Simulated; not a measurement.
**C₂H₄BNS: single points with varied inputs**

Aim: run C₂H₄BNS under a spread of inputs, and see what each costs and gives.

Computed with an electronic-structure code, Gaussian basis. Level: the settings change from run to run.

### 1 The molecule

The structure was relaxed beforehand with PBE0-D4 in a triple-zeta def2 set.

SMILES `S/C=C1/BN1`, 9 atoms, charge 0, spin multiplicity 1.

Atoms are counted from 1 here; the program's logs count them from 0.

Bond lengths: S1–C2 1.763 Å, S1–H6 1.347 Å, C2–C3 1.327 Å, C2–H7 1.082 Å, C3–B4 1.512 Å, C3–N5 1.392 Å, B4–N5 1.369 Å, B4–H8 1.181 Å, N5–H9 1.007 Å. Angles: C2–S1–H6 98.9°, S1–C2–C3 120.9°, S1–C2–H7 118.7°, C3–C2–H7 120.2°, C2–C3–B4 166.9°, C2–C3–N5 137.1°, B4–C3–N5 56.1°, C3–B4–N5 57.5°, C3–B4–H8 158.4°, N5–B4–H8 144.1°, C3–N5–B4 66.4°, C3–N5–H9 135.4°, B4–N5–H9 158.2°.

As a file:

```
S    -0.8927    1.0538    1.8148
C     0.4480    0.8262    0.6935
C     0.4265   -0.1501   -0.2046
B     0.7234   -1.1544   -1.2954
N    -0.4684   -1.1315   -0.6215
H    -1.4096    2.1827    1.2933
H     1.3301    1.4422    0.8069
H     1.3327   -1.7068   -2.1424
H    -1.4014   -1.4083   -0.3618
```

### 2 HF/STO-3G

Input file in.yaml:

```yaml
crystal:
  periodic: [false, false, false]
  atoms:
    - {symbol: S, position_ang: [-0.892683, 1.053793, 1.814770]}
    - {symbol: C, position_ang: [0.448024, 0.826201, 0.693511]}
    - {symbol: C, position_ang: [0.426486, -0.150129, -0.204559]}
    - {symbol: B, position_ang: [0.723374, -1.154381, -1.295408]}
    - {symbol: N, position_ang: [-0.468435, -1.131470, -0.621459]}
    - {symbol: H, position_ang: [-1.409585, 2.182705, 1.293329]}
    - {symbol: H, position_ang: [1.330121, 1.442215, 0.806892]}
    - {symbol: H, position_ang: [1.332675, -1.706848, -2.142365]}
    - {symbol: H, position_ang: [-1.401376, -1.408287, -0.361813]}
basis:
  gaussian: {orbitals: STO-3G}
hamiltonian: {xc: {name: HF}}
output: {forces: true}
```

On the command line:

```bash
dft run in.yaml --threads 2 --pin off --events-out ev --progress --plain --max-ram 4352MiB
```

Log:

```text
Functional definition: HF
  name "HF"
  cite "Fock, Z. Phys. 61, 126 (1930) doi:10.1007/BF01340294"
  parent pbe
  exchange = exact_x
  correlation = 0
425 factors; integrals over basis functions are off by at most 7.0e-5 eV
mean field evaluation 1: about -14919.5097 eV, gradient 1.8e1 eV
mean field evaluation 2: about -14919.6406 eV, gradient 1.8e1 eV
mean field evaluation 4: about -14921.0454 eV, gradient 2.1e0 eV
mean field evaluation 8: about -14921.0589 eV, gradient 1.8e-2 eV
mean field -14921.05893449 eV, -548.3388019855 hartree, gradient 3.6e-5 eV, S^2 0.000000; 0 other end points of the search recorded, 0 dependent functions left out
the calculation of the forces begins
reference -14921.05893449 eV, -548.3388019855 hartree; 22, 22 occupied and 11, 11 virtual orbitals, 425 factors
Total energy: -14921.05893449 eV, -548.3388019855 hartree
Atom 0 at    -0.892683     1.053793     1.814770 Å, force    -0.541416     0.401808     0.298420 eV/Å
Atom 1 at     0.448024     0.826201     0.693511 Å, force     0.141578    -0.971613    -1.085366 eV/Å
Atom 2 at     0.426486    -0.150129    -0.204559 Å, force     0.811893     1.840574     1.200096 eV/Å
Atom 3 at     0.723374    -1.154381    -1.295408 Å, force    -0.471220    -0.592024    -0.310175 eV/Å
Atom 4 at    -0.468435    -1.131470    -0.621459 Å, force     0.924190    -0.398091    -0.860418 eV/Å
Atom 5 at    -1.409585     2.182705     1.293329 Å, force     0.356349    -0.378676     0.041487 eV/Å
Atom 6 at     1.330121     1.442215     0.806892 Å, force    -0.044490    -0.067636    -0.103462 eV/Å
Atom 7 at     1.332675    -1.706848    -2.142365 Å, force    -0.473172     0.539224     0.762791 eV/Å
Atom 8 at    -1.401376    -1.408287    -0.361813 Å, force    -0.703712    -0.373568     0.056628 eV/Å
Dipole moment:    -0.158841    -0.197006    -0.295437 e Å
```

Wall time 0.35 s (2 threads of Arm Neoverse V1, shared host).

Largest force 2.342 eV/Å, dipole 1.87 D.

### 3 HF/aug-cc-pVDZ

Options: a grid of angular degree 23.

Changes to in.yaml since step 2:

```diff
@@ -13,4 +13,3 @@
 basis:
-  gaussian: {orbitals: STO-3G}
+  gaussian: {orbitals: aug-cc-pVDZ, final_grid: {core_spheres: 8, valence_spheres: 7, degree: 23}}
 hamiltonian: {xc: {name: HF}}
-output: {forces: true}
```

Launched as before.

Log:

```text
Functional definition: HF
  name "HF"
  cite "Fock, Z. Phys. 61, 126 (1930) doi:10.1007/BF01340294"
  parent pbe
  exchange = exact_x
  correlation = 0
1829 factors; their error is unknown
mean field evaluation 1: about -15089.3592 eV, gradient 3.8e1 eV
mean field evaluation 2: about -15092.4475 eV, gradient 2.0e1 eV
mean field evaluation 4: about -15093.4543 eV, gradient 1.3e0 eV
mean field evaluation 8: about -15093.4604 eV, gradient 3.9e-2 eV
mean field -15093.90530569 eV, -554.6907889677 hartree, gradient 3.0e-5 eV, S^2 0.000000; 0 other end points of the search recorded, 0 dependent functions left out
reference -15093.90530569 eV, -554.6907889677 hartree; 22, 22 occupied and 133, 133 virtual orbitals, 1829 factors
Total energy: -15093.90530569 eV, -554.6907889677 hartree
```

It took 1.2 s on 2 threads of Arm Neoverse V1, shared host.

### 4 revPBE0/6-31++G**

This run has charge -1, multiplicity 2, a point charge of 1.00 e beside it, D4 dispersion.

Changes to in.yaml since step 3:

```diff
@@ -13,3 +13,6 @@
 basis:
-  gaussian: {orbitals: aug-cc-pVDZ, final_grid: {core_spheres: 8, valence_spheres: 7, degree: 23}}
-hamiltonian: {xc: {name: HF}}
+  gaussian: {orbitals: "6-31++G**", point_charges: [{charge: 1.00, position_ang: [4.684, -0.904, 0.627]}]}
+total_charge: -1
+magnetization: {spin_polarized: true, initial_magnetization: 1}
+hamiltonian: {xc: {name: revPBE0}, dispersion: d4}
+output: {forces: true}
```

The command is unchanged.

Log, shortened:

```text
Functional definition: revPBE0
  name "revPBE0"
  cite "Zhang & Yang, Phys. Rev. Lett. 80, 890 (1998) doi:10.1103/PhysRevLett.80.890"
  cite "Adamo & Barone, J. Chem. Phys. 110, 6158 (1999) doi:10.1063/1.478522"
  cite "Perdew, Burke & Ernzerhof, Phys. Rev. Lett. 77, 3865 (1996) doi:10.1103/PhysRevLett.77.3865"
[...]
1098 factors; integrals over basis functions are off by at most 1.0e-3 eV
[...]
a density is far from that of the atoms, so the factors are made again for it
1155 factors; integrals over basis functions are off by at most 8.6e-4 eV
mean field -15139.95460624 eV, -556.3830695494 hartree, gradient 3.0e-5 eV, S^2 0.750052; 0 other end points of the search recorded, 0 dependent functions left out
[...]
reference -15139.95466459 eV, -556.3830716939 hartree; 23, 22 occupied and 100, 101 virtual orbitals, 1155 factors
Total energy: -15140.48492640 eV, -556.4025584559 hartree
Atom 0 at    -0.892683     1.053793     1.814770 Å, force    -0.179498    -0.027643     0.258944 eV/Å
Atom 1 at     0.448024     0.826201     0.693511 Å, force    -0.053264     0.651365    -0.165076 eV/Å
Atom 2 at     0.426486    -0.150129    -0.204559 Å, force     0.558403    -0.478711     0.196068 eV/Å
Atom 3 at     0.723374    -1.154381    -1.295408 Å, force     1.058590    -0.321475     0.231225 eV/Å
Atom 4 at    -0.468435    -1.131470    -0.621459 Å, force    -0.382648     0.112936    -0.153927 eV/Å
Atom 5 at    -1.409585     2.182705     1.293329 Å, force    -0.060097     0.066481    -0.007224 eV/Å
Atom 6 at     1.330121     1.442215     0.806892 Å, force     0.210280    -0.153307     0.139335 eV/Å
Atom 7 at     1.332675    -1.706848    -2.142365 Å, force     0.194956     0.133041     0.069071 eV/Å
Atom 8 at    -1.401376    -1.408287    -0.361813 Å, force    -0.095464    -0.034708     0.054081 eV/Å
Dipole moment:    -3.551037     0.764816     0.318726 e Å
```

Run time: 12 s. Hardware: 2 threads of Arm Neoverse V1, shared host.

Largest force 1.130 eV/Å, ⟨S²⟩ 0.750.

### 5 wB97X-V/def2-SVPD

This run has atoms shaken by 0.03 Å, a point charge of -1.00 e beside it, high accuracy.

Input file in.yaml:

```yaml
crystal:
  periodic: [false, false, false]
  atoms:
    - {symbol: S, position_ang: [-0.824026, 1.103943, 1.819875]}
    - {symbol: C, position_ang: [0.462848, 0.817578, 0.700123]}
    - {symbol: C, position_ang: [0.412630, -0.145483, -0.165937]}
    - {symbol: B, position_ang: [0.767455, -1.121307, -1.267916]}
    - {symbol: N, position_ang: [-0.509523, -1.099772, -0.625856]}
    - {symbol: H, position_ang: [-1.411583, 2.142205, 1.306421]}
    - {symbol: H, position_ang: [1.328290, 1.451575, 0.891512]}
    - {symbol: H, position_ang: [1.320659, -1.738696, -2.160620]}
    - {symbol: H, position_ang: [-1.412132, -1.425571, -0.352099]}
basis:
  gaussian: {orbitals: def2-SVPD, point_charges: [{charge: -1.00, position_ang: [4.460, -0.147, 0.377]}]}
hamiltonian: {xc: {name: wB97X-V}}
accuracy: high
```

Same command.

Log, shortened:

```text
Functional definition: wB97X-V
  name "wB97X-V"
  cite "Mardirossian & Head-Gordon, Phys. Chem. Chem. Phys. 16, 9904 (2014) doi:10.1039/C3CP54374A"
  cite "Becke, J. Chem. Phys. 107, 8554 (1997) doi:10.1063/1.475007"
  cite "Vydrov & Van Voorhis, J. Chem. Phys. 133, 244103 (2010) doi:10.1063/1.3521275"
[...]
      + integral(e_c_pw_opposite_spin*poly(b97_u_opposite, cos0, cos1)) + vv10(b, c)
2805 factors; integrals over basis functions are off by at most 3.6e-9 eV
565 factors; integrals over basis functions are off by at most 1.5e-9 eV
[...]
mean field -15130.07587975 eV, -556.0200330472 hartree, gradient 2.6e-8 eV, S^2 0.000000; 0 other end points of the search recorded, 0 dependent functions left out
reference -15130.07587948 eV, -556.0200330371 hartree; 22, 22 occupied and 117, 117 virtual orbitals, 2805 factors
Total energy: -15130.07587948 eV, -556.0200330371 hartree
```

It took 53 s on 2 threads of Arm Neoverse V1, shared host; peak memory 0.88 GiB.

### 6 HSE06/def2-mTZVP

Set apart from the defaults: unrestricted orbitals, D4 dispersion, relativity set to none.

Input file in.yaml:

```yaml
crystal:
  periodic: [false, false, false]
  atoms:
    - {symbol: S, position_ang: [-0.892683, 1.053793, 1.814770]}
    - {symbol: C, position_ang: [0.448024, 0.826201, 0.693511]}
    - {symbol: C, position_ang: [0.426486, -0.150129, -0.204559]}
    - {symbol: B, position_ang: [0.723374, -1.154381, -1.295408]}
    - {symbol: N, position_ang: [-0.468435, -1.131470, -0.621459]}
    - {symbol: H, position_ang: [-1.409585, 2.182705, 1.293329]}
    - {symbol: H, position_ang: [1.330121, 1.442215, 0.806892]}
    - {symbol: H, position_ang: [1.332675, -1.706848, -2.142365]}
    - {symbol: H, position_ang: [-1.401376, -1.408287, -0.361813]}
basis:
  gaussian: {orbitals: def2-mTZVP}
magnetization: {spin_polarized: true, initial_magnetization: 0}
hamiltonian: {xc: {name: HSE06}, dispersion: d4, pseudopotentials: {relativity: none}}
output: {forces: true}
```

Same command.

Log, shortened:

```text
Functional definition: HSE06
  name "HSE06"
  cite "Heyd, Scuseria & Ernzerhof, J. Chem. Phys. 118, 8207 (2003) doi:10.1063/1.1564060"
  cite "Krukau, Vydrov, Izmaylov & Scuseria, J. Chem. Phys. 125, 224106 (2006) doi:10.1063/1.2404663"
  cite "Heyd & Scuseria, J. Chem. Phys. 120, 7274 (2004) doi:10.1063/1.1668634"
  cite "Ernzerhof & Perdew, J. Chem. Phys. 109, 3313 (1998) doi:10.1063/1.476928"
  cite "Perdew, Burke & Ernzerhof, Phys. Rev. Lett. 77, 3865 (1996) doi:10.1103/PhysRevLett.77.3865"
  parent pbe
[...]
  # The whole range is PBE's own exchange, as in plane waves. The composition of these papers is wPBEh.
[...]
1016 factors; integrals over basis functions are off by at most 1.0e-3 eV
111 factors; integrals over basis functions are off by at most 3.3e-7 eV
[...]
Total energy: -15131.17053072 eV, -556.0602607282 hartree
Atom 0 at    -0.892683     1.053793     1.814770 Å, force    -0.155408    -0.170412     0.337862 eV/Å
Atom 1 at     0.448024     0.826201     0.693511 Å, force     0.232542    -0.048821    -0.235799 eV/Å
Atom 2 at     0.426486    -0.150129    -0.204559 Å, force     0.047772     0.082993     0.060586 eV/Å
Atom 3 at     0.723374    -1.154381    -1.295408 Å, force     0.016643    -0.025626    -0.032726 eV/Å
Atom 4 at    -0.468435    -1.131470    -0.621459 Å, force     0.091018    -0.046598    -0.098997 eV/Å
Atom 5 at    -1.409585     2.182705     1.293329 Å, force    -0.098639     0.228006    -0.103587 eV/Å
Atom 6 at     1.330121     1.442215     0.806892 Å, force     0.012237     0.002690     0.006970 eV/Å
Atom 7 at     1.332675    -1.706848    -2.142365 Å, force    -0.011691     0.010384     0.015664 eV/Å
Atom 8 at    -1.401376    -1.408287    -0.361813 Å, force    -0.134473    -0.032618     0.050028 eV/Å
Dipole moment:    -0.144232    -0.220860    -0.413100 e Å
```

It took 4.9 s on 2 threads of Arm Neoverse V1, shared host.

Largest force 0.409 eV/Å, dipole 2.35 D, ⟨S²⟩ 0.000.

(Continued in part 2 of 2.)
